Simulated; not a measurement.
# GaH₆NOSi: a spread of methods and bases

Aim: run GaH₆NOSi under a spread of inputs, and see what each costs and gives.

Method: the settings change from run to run; program: unnamed code, Gaussian basis.

### 1 The molecule

The geometry comes from an earlier relaxation with PBE0-D4 in a triple-zeta def2 set; it is a stationary point, not always the lowest conformer.

SMILES `[NH2][GaH][O][SiH3]`, 10 atoms, charge 0, spin multiplicity 1.

Atoms are counted from 1 here; the program's logs count them from 0.

Bond lengths: N1–Ga2 1.801 Å, N1–H5 1.004 Å, N1–H6 1.005 Å, Ga2–O3 1.786 Å, Ga2–H7 1.548 Å, O3–Si4 1.625 Å, Si4–H8 1.489 Å, Si4–H9 1.493 Å, Si4–H10 1.489 Å. Angles: Ga2–N1–H5 124.5°, Ga2–N1–H6 122.7°, H5–N1–H6 112.8°, N1–Ga2–O3 112.1°, N1–Ga2–H7 126.8°, O3–Ga2–H7 121.1°, Ga2–O3–Si4 139.8°, O3–Si4–H8 110.2°, O3–Si4–H9 111.6°, O3–Si4–H10 110.2°, H8–Si4–H9 108.1°, H8–Si4–H10 108.5°, H9–Si4–H10 108.1°.

Coordinates:

```xyz
10

N    -1.2271    1.5672   -1.5692
Ga    0.1850    0.6000   -1.0099
O    -0.1576   -0.2697    0.5117
Si    0.5696   -1.2812    1.5547
H    -1.2391    2.1281   -2.4022
H    -2.0972    1.5982   -1.0663
H     1.5634    0.4835   -1.7044
H    -0.1902   -2.5578    1.6476
H     1.9643   -1.6005    1.1282
H     0.6289   -0.6679    2.9097
```

### 2 B3LYP5/ANO-RCC-VTZP

This run has finite nuclei, the search for lower states set to off.

The input, in.yaml:

```yaml
crystal:
  periodic: [false, false, false]
  atoms:
    - {symbol: N, position_ang: [-1.227092, 1.567245, -1.569174]}
    - {symbol: Ga, position_ang: [0.185020, 0.600040, -1.009852]}
    - {symbol: O, position_ang: [-0.157619, -0.269718, 0.511693]}
    - {symbol: Si, position_ang: [0.569631, -1.281182, 1.554719]}
    - {symbol: H, position_ang: [-1.239125, 2.128139, -2.402208]}
    - {symbol: H, position_ang: [-2.097230, 1.598185, -1.066295]}
    - {symbol: H, position_ang: [1.563389, 0.483529, -1.704388]}
    - {symbol: H, position_ang: [-0.190167, -2.557819, 1.647596]}
    - {symbol: H, position_ang: [1.964266, -1.600544, 1.128161]}
    - {symbol: H, position_ang: [0.628918, -0.667865, 2.909748]}
basis:
  gaussian: {orbitals: ANO-RCC-VTZP, nuclear_model: gaussian}
hamiltonian: {xc: {name: B3LYP5}}
scf: {lower_state_search: off}
output: {forces: true}
```

Launch:

```
> dft run in.yaml --threads 4 --pin off --events-out ev --progress --plain --max-ram 10444MiB
```

Standard output:

```text
Functional definition: B3LYP5
  name "B3LYP5"
  cite "Stephens, Devlin, Chabalowski & Frisch, J. Phys. Chem. 98, 11623 (1994) doi:10.1021/j100096a001"
  cite "Becke, Phys. Rev. A 38, 3098 (1988) doi:10.1103/PhysRevA.38.3098"
  cite "Lee, Yang & Parr, Phys. Rev. B 37, 785 (1988) doi:10.1103/PhysRevB.37.785"
  cite "Vosko, Wilk & Nusair, Can. J. Phys. 58, 1200 (1980) doi:10.1139/p80-159"
  parameter a0 = 0.2
  parameter ax = 0.72
  parameter ac = 0.81
  exchange = (1 - a0 - ax)*slater_x + ax*b88_x + a0*exact_x
  correlation = (1 - ac)*vwn5_c + ac*lyp_c
these checks for a lower state are left out or cut short: stability, starts, cluster_reference, orbital_swaps, neighbouring_geometries, increment
1673 factors; their error is unknown
mean field evaluation 1: about -64411.5658 eV, gradient 9.3e1 eV
mean field evaluation 2: about -64357.2827 eV, gradient 1.8e2 eV
mean field evaluation 4: about -64426.0176 eV, gradient 1.1e1 eV
mean field evaluation 8: about -64426.2442 eV, gradient 1.3e-1 eV
mean field evaluation 16: about -64426.5206 eV, gradient 2.8e-3 eV
mean field -64426.52064079 eV, -2367.6309636850 hartree, gradient 3.9e-6 eV, S^2 0.000000; 0 other end points of the search recorded, 0 dependent functions left out
the calculation of the forces begins
reference -64426.52096420 eV, -2367.6309755699 hartree; 33, 33 occupied and 188, 188 virtual orbitals, 1673 factors
Total energy: -64426.52096420 eV, -2367.6309755699 hartree
Relativity: scalar
Atom 0 at    -1.227092     1.567245    -1.569174 Å, force    -0.027245     0.009529     0.002948 eV/Å
Atom 1 at     0.185020     0.600040    -1.009852 Å, force     0.266894     0.041786    -0.228857 eV/Å
Atom 2 at    -0.157619    -0.269718     0.511693 Å, force    -0.181597     0.165237    -0.131984 eV/Å
Atom 3 at     0.569631    -1.281182     1.554719 Å, force     0.206096    -0.312135     0.335534 eV/Å
Atom 4 at    -1.239125     2.128139    -2.402208 Å, force     0.006585     0.015412    -0.027211 eV/Å
Atom 5 at    -2.097230     1.598185    -1.066295 Å, force    -0.024467     0.000876     0.014155 eV/Å
Atom 6 at     1.563389     0.483529    -1.704388 Å, force    -0.204523     0.017973     0.100996 eV/Å
Atom 7 at    -0.190167    -2.557819     1.647596 Å, force     0.038737     0.073931    -0.007858 eV/Å
Atom 8 at     1.964266    -1.600544     1.128161 Å, force    -0.073352     0.018057     0.020088 eV/Å
Atom 9 at     0.628918    -0.667865     2.909748 Å, force    -0.007128    -0.030666    -0.077811 eV/Å
Dipole moment:    -0.050823     0.260295    -0.358464 e Å
Checks for a lower state left out: stability, starts, cluster_reference, orbital_swaps, neighbouring_geometries, increment
```

Run time: 7.5 s. Hardware: 4 threads of Arm Neoverse V2, shared host; peak memory 0.86 GiB.

Largest force 0.502 eV/Å, dipole 2.14 D.

### 3 B97M-V/aug-cc-pVTZ

in.yaml, as its differences from that of step 2:

```diff
@@ -14,5 +14,4 @@
 basis:
-  gaussian: {orbitals: ANO-RCC-VTZP, nuclear_model: gaussian}
-hamiltonian: {xc: {name: B3LYP5}}
-scf: {lower_state_search: off}
+  gaussian: {orbitals: aug-cc-pVTZ}
+hamiltonian: {xc: {name: B97M-V}}
 output: {forces: true}
```

The command is unchanged.

Standard output:

```text
Functional definition: B97M-V
  name "B97M-V"
  cite "Mardirossian & Head-Gordon, J. Chem. Phys. 142, 074111 (2015) doi:10.1063/1.4907719"
  cite "Becke, J. Chem. Phys. 107, 8554 (1997) doi:10.1063/1.475007"
  cite "Vydrov & Van Voorhis, J. Chem. Phys. 133, 244103 (2010) doi:10.1063/1.3521275"
  # Of w^i u^j: cxij and so on, Table III.
  parameter cx00 = 1.000
  parameter cx01 = 1.308
  parameter cx02 = 1.901
  parameter cx10 = 0.416
  parameter cx11 = 3.070
  parameter css00 = 1.000
  parameter css02 = -1.855
  parameter css10 = -5.668
  parameter css32 = -20.497
  parameter css42 = -20.364
  parameter cos00 = 1.000
  parameter cos01 = 1.573
  parameter cos03 = -6.298
  parameter cos10 = 2.535
  parameter cos32 = -6.427
  parameter b = 6.0
  parameter c = 0.01
  gx(w, u) = cx00 + cx01*u + cx02*u^2 + (cx10 + cx11*u)*w
  gss(w, u) = css00 + css02*u^2 + css10*w + (css32*w^3 + css42*w^4)*u^2
  gos(w, u) = cos00 + cos01*u + cos03*u^3 + cos10*w + cos32*w^3*u^2
  exchange = spin_sum(e_x_unif_s*gx(b97_w, b97_u_x))
  correlation = spin_sum(e_c_pw_mod_same_spin*gss(b97_w, b97_u_same))
      + integral(e_c_pw_mod_opposite_spin*gos(b97_w_opposite, b97_u_opposite)) + vv10(b, c)
1579 factors; their error is unknown
mean field evaluation 1: about -63866.2078 eV, gradient 9.5e1 eV
mean field evaluation 2: about -63784.8015 eV, gradient 1.9e2 eV
mean field evaluation 4: about -63881.9449 eV, gradient 2.0e1 eV
mean field evaluation 8: about -63882.7271 eV, gradient 6.4e-2 eV
mean field evaluation 16: about -63882.7039 eV, gradient 3.1e-5 eV
mean field -63882.70393095 eV, -2347.6460682105 hartree, gradient 4.0e-5 eV, S^2 0.000000; 0 other end points of the search recorded, 0 dependent functions left out
the calculation of the forces begins
reference -63882.70403354 eV, -2347.6460719806 hartree; 33, 33 occupied and 306, 306 virtual orbitals, 1579 factors
Total energy: -63882.70403354 eV, -2347.6460719806 hartree
Atom 0 at    -1.227092     1.567245    -1.569174 Å, force    -0.042098     0.011013     0.010179 eV/Å
Atom 1 at     0.185020     0.600040    -1.009852 Å, force     0.006624    -0.038561     0.055648 eV/Å
Atom 2 at    -0.157619    -0.269718     0.511693 Å, force    -0.001702     0.068514    -0.103994 eV/Å
Atom 3 at     0.569631    -1.281182     1.554719 Å, force    -0.017481     0.009964    -0.001558 eV/Å
Atom 4 at    -1.239125     2.128139    -2.402208 Å, force    -0.057968    -0.093125     0.176271 eV/Å
Atom 5 at    -2.097230     1.598185    -1.066295 Å, force     0.142561     0.037215    -0.145768 eV/Å
Atom 6 at     1.563389     0.483529    -1.704388 Å, force    -0.045073     0.008473     0.014677 eV/Å
Atom 7 at    -0.190167    -2.557819     1.647596 Å, force     0.022813     0.021526     0.006040 eV/Å
Atom 8 at     1.964266    -1.600544     1.128161 Å, force    -0.011178    -0.003186     0.011518 eV/Å
Atom 9 at     0.628918    -0.667865     2.909748 Å, force     0.003503    -0.021833    -0.023011 eV/Å
Dipole moment:    -0.094194     0.276666    -0.355247 e Å
```

It took 19 s on 4 threads of Arm Neoverse V2, shared host; peak memory 0.7 GiB.

Largest force 0.208 eV/Å, dipole 2.21 D.

### 4 B97M-V/def2-SVP

This run has multiplicity 3, coordinates scaled by 0.96, finite nuclei.

The input, in.yaml:

```yaml
crystal:
  periodic: [false, false, false]
  atoms:
    - {symbol: N, position_ang: [-1.178009, 1.504555, -1.506407]}
    - {symbol: Ga, position_ang: [0.177619, 0.576038, -0.969458]}
    - {symbol: O, position_ang: [-0.151314, -0.258929, 0.491225]}
    - {symbol: Si, position_ang: [0.546846, -1.229935, 1.492530]}
    - {symbol: H, position_ang: [-1.189560, 2.043013, -2.306119]}
    - {symbol: H, position_ang: [-2.013341, 1.534258, -1.023643]}
    - {symbol: H, position_ang: [1.500854, 0.464187, -1.636213]}
    - {symbol: H, position_ang: [-0.182560, -2.455506, 1.581692]}
    - {symbol: H, position_ang: [1.885695, -1.536523, 1.083034]}
    - {symbol: H, position_ang: [0.603761, -0.641150, 2.793359]}
basis:
  gaussian: {orbitals: def2-SVP, nuclear_model: gaussian}
magnetization: {spin_polarized: true, initial_magnetization: 2}
hamiltonian: {xc: {name: B97M-V}}
```

Same command.

Standard output:

```text
Functional definition: B97M-V
  name "B97M-V"
  cite "Mardirossian & Head-Gordon, J. Chem. Phys. 142, 074111 (2015) doi:10.1063/1.4907719"
  cite "Becke, J. Chem. Phys. 107, 8554 (1997) doi:10.1063/1.475007"
  cite "Vydrov & Van Voorhis, J. Chem. Phys. 133, 244103 (2010) doi:10.1063/1.3521275"
  # Of w^i u^j: cxij and so on, Table III.
  parameter cx00 = 1.000
  parameter cx01 = 1.308
  parameter cx02 = 1.901
  parameter cx10 = 0.416
  parameter cx11 = 3.070
  parameter css00 = 1.000
  parameter css02 = -1.855
  parameter css10 = -5.668
  parameter css32 = -20.497
  parameter css42 = -20.364
  parameter cos00 = 1.000
  parameter cos01 = 1.573
  parameter cos03 = -6.298
  parameter cos10 = 2.535
  parameter cos32 = -6.427
  parameter b = 6.0
  parameter c = 0.01
  gx(w, u) = cx00 + cx01*u + cx02*u^2 + (cx10 + cx11*u)*w
  gss(w, u) = css00 + css02*u^2 + css10*w + (css32*w^3 + css42*w^4)*u^2
  gos(w, u) = cos00 + cos01*u + cos03*u^3 + cos10*w + cos32*w^3*u^2
  exchange = spin_sum(e_x_unif_s*gx(b97_w, b97_u_x))
  correlation = spin_sum(e_c_pw_mod_same_spin*gss(b97_w, b97_u_same))
      + integral(e_c_pw_mod_opposite_spin*gos(b97_w_opposite, b97_u_opposite)) + vv10(b, c)
1214 factors; their error is unknown
mean field evaluation 1: about -63845.7742 eV, gradient 5.8e1 eV
mean field evaluation 2: about -63777.0231 eV, gradient 1.3e2 eV
mean field evaluation 4: about -63849.5225 eV, gradient 3.3e1 eV
mean field evaluation 8: about -63860.8416 eV, gradient 4.0e0 eV
mean field evaluation 16: about -63860.9116 eV, gradient 4.8e-2 eV
mean field evaluation 32: about -63857.9146 eV, gradient 1.8e1 eV
mean field evaluation 64: about -63859.3940 eV, gradient 4.2e0 eV
mean field -63860.91162276 eV, -2346.8452156559 hartree, gradient 7.8e-6 eV, S^2 2.006167; 8 other end points of the search recorded, 0 dependent functions left out
reference -63860.91168637 eV, -2346.8452179933 hartree; 34, 32 occupied and 74, 76 virtual orbitals, 1214 factors
Total energy: -63860.91168637 eV, -2346.8452179933 hartree
```

Run time: 20 s. Hardware: 4 threads of Arm Neoverse V2, shared host.

⟨S²⟩ 2.006.

### 5 RPA/def2-TZVPP

Options: a point charge of 0.50 e beside it, the search for lower states set to full.

The input, in.yaml:

```yaml
crystal:
  periodic: [false, false, false]
  atoms:
    - {symbol: N, position_ang: [-1.227092, 1.567245, -1.569174]}
    - {symbol: Ga, position_ang: [0.185020, 0.600040, -1.009852]}
    - {symbol: O, position_ang: [-0.157619, -0.269718, 0.511693]}
    - {symbol: Si, position_ang: [0.569631, -1.281182, 1.554719]}
    - {symbol: H, position_ang: [-1.239125, 2.128139, -2.402208]}
    - {symbol: H, position_ang: [-2.097230, 1.598185, -1.066295]}
    - {symbol: H, position_ang: [1.563389, 0.483529, -1.704388]}
    - {symbol: H, position_ang: [-0.190167, -2.557819, 1.647596]}
    - {symbol: H, position_ang: [1.964266, -1.600544, 1.128161]}
    - {symbol: H, position_ang: [0.628918, -0.667865, 2.909748]}
basis:
  gaussian: {orbitals: def2-TZVPP, point_charges: [{charge: 0.50, position_ang: [5.813, 0.255, -0.647]}]}
hamiltonian: {xc: {name: HF}}
correlation: {method: rpa}
scf: {lower_state_search: full}
```

Same command.

Standard output:

```text
Functional definition: HF
  name "HF"
  cite "Fock, Z. Phys. 61, 126 (1930) doi:10.1007/BF01340294"
  parent pbe
  exchange = exact_x
  correlation = 0
1407 factors; integrals over basis functions are off by at most 9.6e-4 eV
mean field evaluation 1: about -63809.1493 eV, gradient 5.3e1 eV
mean field evaluation 2: about -63809.3297 eV, gradient 5.3e1 eV
mean field evaluation 4: about -63814.8906 eV, gradient 4.2e0 eV
mean field evaluation 8: about -63814.9630 eV, gradient 3.1e-1 eV
mean field -63814.96318794 eV, -2345.1566418213 hartree, gradient 7.7e-6 eV, S^2 0.000000; 0 other end points of the search recorded, 0 dependent functions left out
16 core orbitals not correlated: weight in the atoms' cores, before any rotation towards them, 1.000 or more for the frozen orbitals, at most 0.000 for the correlated occupied ones
reference -63814.96318794 eV, -2345.1566418213 hartree; 17, 17 occupied and 203, 203 virtual orbitals, 1407 factors
Total energy: -63840.71644789 eV, -2346.1030566681 hartree
```

Run time: 3.4 s. Hardware: 4 threads of Arm Neoverse V2, shared host; peak memory 0.54 GiB.

### 6 PBE-QIDH/6-31G*

This run has multiplicity 3, coordinates scaled by 1.05.

The input, in.yaml:

```yaml
crystal:
  periodic: [false, false, false]
  atoms:
    - {symbol: N, position_ang: [-1.288447, 1.645607, -1.647633]}
    - {symbol: Ga, position_ang: [0.194271, 0.630042, -1.060345]}
    - {symbol: O, position_ang: [-0.165500, -0.283203, 0.537278]}
    - {symbol: Si, position_ang: [0.598113, -1.345241, 1.632455]}
    - {symbol: H, position_ang: [-1.301081, 2.234546, -2.522318]}
    - {symbol: H, position_ang: [-2.202092, 1.678094, -1.119609]}
    - {symbol: H, position_ang: [1.641559, 0.507705, -1.789608]}
    - {symbol: H, position_ang: [-0.199675, -2.685710, 1.729976]}
    - {symbol: H, position_ang: [2.062479, -1.680572, 1.184569]}
    - {symbol: H, position_ang: [0.660363, -0.701258, 3.055236]}
basis:
  gaussian: {orbitals: "6-31G*"}
magnetization: {spin_polarized: true, initial_magnetization: 2}
hamiltonian: {xc: {name: PBE-QIDH}}
output: {forces: true}
```

Same command.

Standard output:

```text
Functional definition: PBE-QIDH
  name "PBE-QIDH"
  cite "Brémond, Sancho-García, Pérez-Jiménez & Adamo, J. Chem. Phys. 141, 031101 (2014) doi:10.1063/1.4890314"
  cite "Perdew, Burke & Ernzerhof, Phys. Rev. Lett. 77, 3865 (1996) doi:10.1103/PhysRevLett.77.3865"
  parameter a = 3^(-1/3)
  parameter c = 1/3
  exchange = (1 - a)*pbe_x + a*exact_x
  correlation = (1 - c)*pbe_c + c*(mp2_os + mp2_ss)
929 factors; integrals over basis functions are off by at most 7.9e-4 eV
mean field evaluation 1: about -63838.7309 eV, gradient 3.4e1 eV
mean field evaluation 2: about -63838.7723 eV, gradient 3.4e1 eV
mean field evaluation 4: about -63843.7827 eV, gradient 6.9e0 eV
mean field evaluation 8: about -63844.2218 eV, gradient 9.0e-1 eV
mean field evaluation 16: about -63844.2881 eV, gradient 1.2e-2 eV
mean field evaluation 32: about -63844.4108 eV, gradient 3.4e-1 eV
mean field evaluation 64: about -63844.4139 eV, gradient 2.9e-1 eV
mean field -63844.41557916 eV, -2346.2389972349 hartree, gradient 2.8e-6 eV, S^2 2.026269; 2 other end points of the search recorded, 0 dependent functions left out
16 core orbitals not correlated: weight in the atoms' cores, before any rotation towards them, 1.000 or more for the frozen orbitals, at most 0.000 for the correlated occupied ones
reference -63844.41559689 eV, -2346.2389978865 hartree; 18, 16 occupied and 62, 64 virtual orbitals, 929 factors
second order -19.81258753 eV of doubles, -0.00000000 eV of singles
the calculation of the forces begins
Total energy: -63851.01979273 eV, -2346.4816976072 hartree
Atom 0 at    -1.288447     1.645607    -1.647633 Å, force    -3.220184     2.030087    -0.954070 eV/Å
Atom 1 at     0.194271     0.630042    -1.060345 Å, force     3.647226    -2.576439     1.401158 eV/Å
Atom 2 at    -0.165500    -0.283203     0.537278 Å, force     0.518462    -0.589147     0.579450 eV/Å
Atom 3 at     0.598113    -1.345241     1.632455 Å, force    -0.331824     0.814460    -1.002171 eV/Å
Atom 4 at    -1.301081     2.234546    -2.522318 Å, force    -0.050341    -0.862495     1.322184 eV/Å
Atom 5 at    -2.202092     1.678094    -1.119609 Å, force     1.289833     0.022200    -0.850046 eV/Å
Atom 6 at     1.641559     0.507705    -1.789608 Å, force    -1.224503     0.372905     0.274936 eV/Å
Atom 7 at    -0.199675    -2.685710     1.729976 Å, force     0.668925     1.114714    -0.045559 eV/Å
Atom 8 at     2.062479    -1.680572     1.184569 Å, force    -1.238035     0.241474     0.441734 eV/Å
Atom 9 at     0.660363    -0.701258     3.055236 Å, force    -0.059557    -0.567757    -1.167617 eV/Å
Dipole moment:    -0.997266     0.921052    -0.726820 e Å
```

Wall time 12 s (4 threads of Arm Neoverse V2, shared host).

Largest force 4.680 eV/Å, dipole 7.40 D, ⟨S²⟩ 2.026.

### 7 RPBE/cc-pVDZ

Set apart from the defaults: atoms shaken by 0.03 Å.

The input, in.yaml:

```yaml
crystal:
  periodic: [false, false, false]
  atoms:
    - {symbol: N, position_ang: [-1.162662, 1.571030, -1.590102]}
    - {symbol: Ga, position_ang: [0.235847, 0.545364, -0.988590]}
    - {symbol: O, position_ang: [-0.170299, -0.257426, 0.460644]}
    - {symbol: Si, position_ang: [0.557832, -1.311570, 1.564537]}
    - {symbol: H, position_ang: [-1.273422, 2.094771, -2.468876]}
    - {symbol: H, position_ang: [-2.025919, 1.588187, -1.070759]}
    - {symbol: H, position_ang: [1.568167, 0.483802, -1.706904]}
    - {symbol: H, position_ang: [-0.224879, -2.609490, 1.638161]}
    - {symbol: H, position_ang: [1.913818, -1.586048, 1.121519]}
    - {symbol: H, position_ang: [0.643529, -0.669108, 2.891474]}
basis:
  gaussian: {orbitals: cc-pVDZ}
hamiltonian: {xc: {name: RPBE}}
output: {forces: true}
```

The command is unchanged.

Standard output:

```text
Functional definition: RPBE
  name "RPBE"
  cite "Hammer, Hansen & Nørskov, Phys. Rev. B 59, 7413 (1999) doi:10.1103/PhysRevB.59.7413"
  cite "Perdew, Burke & Ernzerhof, Phys. Rev. Lett. 77, 3865 (1996) doi:10.1103/PhysRevLett.77.3865"
  parameter kappa = 0.804
  parameter beta = 0.06672455060314922
  exchange = rpbe_x(kappa = kappa, mu = beta*pi^2/3)
  correlation = pbe_c(beta = beta)
1297 factors; their error is unknown
mean field evaluation 1: about -63873.9074 eV, gradient 8.4e1 eV
mean field evaluation 2: about -63787.0464 eV, gradient 1.9e2 eV
mean field evaluation 4: about -63887.4102 eV, gradient 1.5e1 eV
mean field evaluation 8: about -63887.8914 eV, gradient 2.6e-1 eV
mean field evaluation 16: about -63887.8578 eV, gradient 5.8e-5 eV
mean field -63887.85775544 eV, -2347.8354677670 hartree, gradient 5.8e-5 eV, S^2 0.000000; 0 other end points of the search recorded, 0 dependent functions left out
the calculation of the forces begins
reference -63887.85780231 eV, -2347.8354694896 hartree; 33, 33 occupied and 70, 70 virtual orbitals, 1297 factors
Total energy: -63887.85780231 eV, -2347.8354694896 hartree
Atom 0 at    -1.162662     1.571030    -1.590102 Å, force     0.235501     0.252403    -0.536823 eV/Å
Atom 1 at     0.235847     0.545364    -0.988590 Å, force     0.155317     1.750921    -2.751024 eV/Å
Atom 2 at    -0.170299    -0.257426     0.460644 Å, force    -1.027151    -1.505655     2.874464 eV/Å
Atom 3 at     0.557832    -1.311570     1.564537 Å, force    -0.782498    -0.139806    -0.199104 eV/Å
Atom 4 at    -1.273422     2.094771    -2.468876 Å, force     0.267736    -0.226991     0.251078 eV/Å
Atom 5 at    -2.025919     1.588187    -1.070759 Å, force    -0.655751    -0.007427     0.380171 eV/Å
Atom 6 at     1.568167     0.483802    -1.706904 Å, force     0.768205    -0.089864    -0.362001 eV/Å
Atom 7 at    -0.224879    -2.609490     1.638161 Å, force     0.016020     0.101894     0.043227 eV/Å
Atom 8 at     1.913818    -1.586048     1.121519 Å, force     1.110867    -0.361489    -0.298406 eV/Å
Atom 9 at     0.643529    -0.669108     2.891474 Å, force    -0.088245     0.226015     0.598417 eV/Å
Dipole moment:    -0.064246     0.114502    -0.174509 e Å
```

It took 1.1 s on 4 threads of Arm Neoverse V2, shared host.

Largest force 3.404 eV/Å, dipole 1.05 D.

[end of part 1 of 2]
